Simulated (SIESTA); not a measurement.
Here is a SIESTA 5.4.2 calculation.

The input MnAu2O2.fdf:

```
SystemName                      MnAu2O2
SystemLabel                     MnAu2O2
NumberOfSpecies                 3
NumberOfAtoms                   5
%block ChemicalSpeciesLabel
  1  79 Au
  2   8 O
  3  25 Mn
%endblock ChemicalSpeciesLabel

LatticeConstant                 1.0 Ang
%block LatticeVectors
     2.9311880844     0.0000000000     0.0000000000
    -1.4655940422     2.8029149922     0.0000000000
     0.0000000000     0.0000000000    21.1273892522
%endblock LatticeVectors
AtomicCoordinatesFormat         Fractional
%block AtomicCoordinatesAndAtomicSpecies
     0.2536588034     0.5073176068     0.3549894362  1  Au
     0.2396209076     0.4792418153     0.4523397347  2  O
     0.8804882051     0.7609764102     0.5000000000  3  Mn
     0.5213555026     0.0427110051     0.5476602653  2  O
     0.5073176068     0.0146352136     0.6450105638  1  Au
%endblock AtomicCoordinatesAndAtomicSpecies

%block kgrid.MonkhorstPack
   10   0   0  0.0
    0  10   0  0.0
    0   0   1  0.0
%endblock kgrid.MonkhorstPack
XC.Functional                   GGA
XC.Authors                      PBE
PAO.BasisSize                   DZP
PAO.EnergyShift                 0.003 Ry
Mesh.Cutoff                     800 Ry
Spin                            polarized
%block DM.InitSpin
    1   0.000
    2   0.000
    3   4.000
    4   0.000
    5   0.000
%endblock DM.InitSpin
Spin.Fix                        true
Spin.Total                      2.00
OccupationFunction              FD
ElectronicTemperature           0.05 eV
Slab.DipoleCorrection           vacuum
MaxSCFIterations                200
SCF.MustConverge                false
SCF.Mixer.Method                Pulay
SCF.Mixer.Weight                0.1
SCF.Mixer.History               10
SCF.DM.Tolerance                5.0e-05
SCF.H.Tolerance                 1.0e-03 eV
WriteForces                     true
Charge.Mulliken                 end
%block PAO.Basis
  Au 5
  n=5 0 2
    2.662 0.000
  n=6 0 2
    7.025 0.000
  n=5 1 2
    3.170 0.000
  n=6 1 1
    7.025
  n=5 2 2
    5.458 0.000
  Mn 5
  n=3 0 2
    2.732 0.000
  n=4 0 2
    7.626 0.000
  n=3 1 2
    3.070 0.000
  n=4 1 1
    7.626
  n=3 2 2
    5.108 0.000
%endblock PAO.Basis
```

Potentials or basis: PseudoDojo 0.4 standard (PBE files), DZP (energy shift 0.003 Ry; two zetas on semicore shells).

Launch:

```sh
$ siesta MnAu2O2.fdf > MnAu2O2.out 2>&1
```

Q: What does it give for the largest force?

A: 2.230 eV/Å.

Forces on the atoms (eV/Å):
```
Au   0.000  0.120 -2.015
O    0.000 -0.699  2.118
Mn   0.000  0.001  0.001
O    0.000  0.700 -2.118
Au   0.000 -0.120  2.015
```

Caveat: the moment is held away from its start; the total moment is fixed, so each spin has its own Fermi level; only a ferromagnetic start was run, and an antiferromagnetic order may lie lower in energy. The run has no spin-orbit coupling, so splittings on Au are missing.

A run of the PBE single point behind this (5 atoms in its input) needed 2.4 min of wall time on one thread of Arm Neoverse V2. The host was shared, so the time is rough.
